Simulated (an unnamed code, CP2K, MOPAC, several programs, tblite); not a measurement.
Energy against volume for CsLiBr₂ (P4/nmm) from a database of computed structures, at fixed shape and fractional coordinates, computed by several methods (PBE and r2SCAN, where shown, with plane waves in the unnamed code); the cell shown is that of r2SCAN. With free coordinates or axes held, a curve is too stiff, and on another method's shape its minimum isn't the method's own volume. It is tetragonal, P4/nmm (No. 129); conventional cell a = 5.187 Å, c = 9.946 Å, 33.46 Å³ an atom. Around Cs lie 9 Br at 3.64–3.95 Å and 1 Li at 3.81 Å; around Li lie 5 Br at 2.49–2.72 Å and 1 Cs at 3.81 Å; around Br lie 1 Li at 2.49 Å and 5 Cs at 3.64–3.68 Å; around Br lie 4 Li at 2.72 Å and 4 Cs at 3.95 Å. No spin polarisation and no zero-point or thermal motion. Energies count from each curve's lowest point; fits are third-order Birch-Murnaghan.

```cif
data_structure
_symmetry_space_group_name_H-M 'P4/nmm:1'
_symmetry_Int_Tables_number 129
_cell_length_a 5.1875
_cell_length_b 5.1875
_cell_length_c 9.9464
_cell_angle_alpha 90.000
_cell_angle_beta 90.000
_cell_angle_gamma 90.000
_cell_volume 267.66
loop_
_atom_site_label
_atom_site_type_symbol
_atom_site_symmetry_multiplicity
_atom_site_Wyckoff_symbol
_atom_site_fract_x
_atom_site_fract_y
_atom_site_fract_z
_atom_site_occupancy
Cs1 Cs 2 c 0.00000 0.50000 0.29952 1
Li1 Li 2 c 0.50000 0.00000 0.08395 1
Br1 Br 2 c 0.00000 0.50000 0.66530 1
Br2 Br 2 a 0.00000 0.00000 0.00000 1
```

PBE/DZVP (CP2K), on the shape of the cell shown:

| V (Å³/atom) | E (meV/atom) |
| --- | --- |
| 29.442 | 54.33 |
| 31.450 | 18.50 |
| 33.457 | 2.27 |
| 35.464 | 0.00 |
| 37.472 | 7.75 |

V₀ = 34.83 Å³ an atom and B₀ = 15 GPa.

PBE, on the shape of its own relaxed cell:
```
V (Å³/atom)  E (meV/atom)
     32.521          6.52
     33.559          1.52
     34.597          0.00
     35.635          1.41
     36.673          5.29
```
V₀ = 34.59 Å³ an atom and B₀ = 15 GPa.

PM7 (MOPAC), on the shape of the cell shown, as a cluster of 32 atoms at the zone centre:

| V (Å³/atom) | E (meV/atom) |
| --- | --- |
| 29.442 | 0.00 |
| 31.450 | 1.52 |
| 33.457 | 33.05 |
| 35.464 | 85.79 |
| 37.472 | 146.26 |

The lowest point is an end point, so the minimum isn't bracketed.

PBE/SZV (CP2K), on the shape of the cell shown:
```csv
V (Å³/atom),E (meV/atom)
29.442,148.05
31.450,76.32
33.457,32.41
35.464,8.76
37.472,0.00
```
The lowest point is an end point, so the minimum isn't bracketed.

Q: GFN2-xTB (tblite), on the shape of the cell shown, as a cluster of 32 atoms at the zone centre, gives

| V (Å³/atom) | E (meV/atom) |
| --- | --- |
| 29.442 | 19.82 |
| 31.450 | 4.75 |
| 33.457 | 0.00 |
| 35.464 | 3.50 |
| 37.472 | 12.97 |

What equilibrium volume and bulk modulus follow?

A: V₀ = 33.53 Å³ an atom and B₀ = 11 GPa.

Wall time of the runs, where recorded: PBE single point in the unnamed code (5 runs, 8 atoms), 3.9 to 4.5 s each on 2 threads. They ran on Arm Neoverse V1. Each time covers all that its run computed. The hosts were shared, and the unnamed code was a development build.
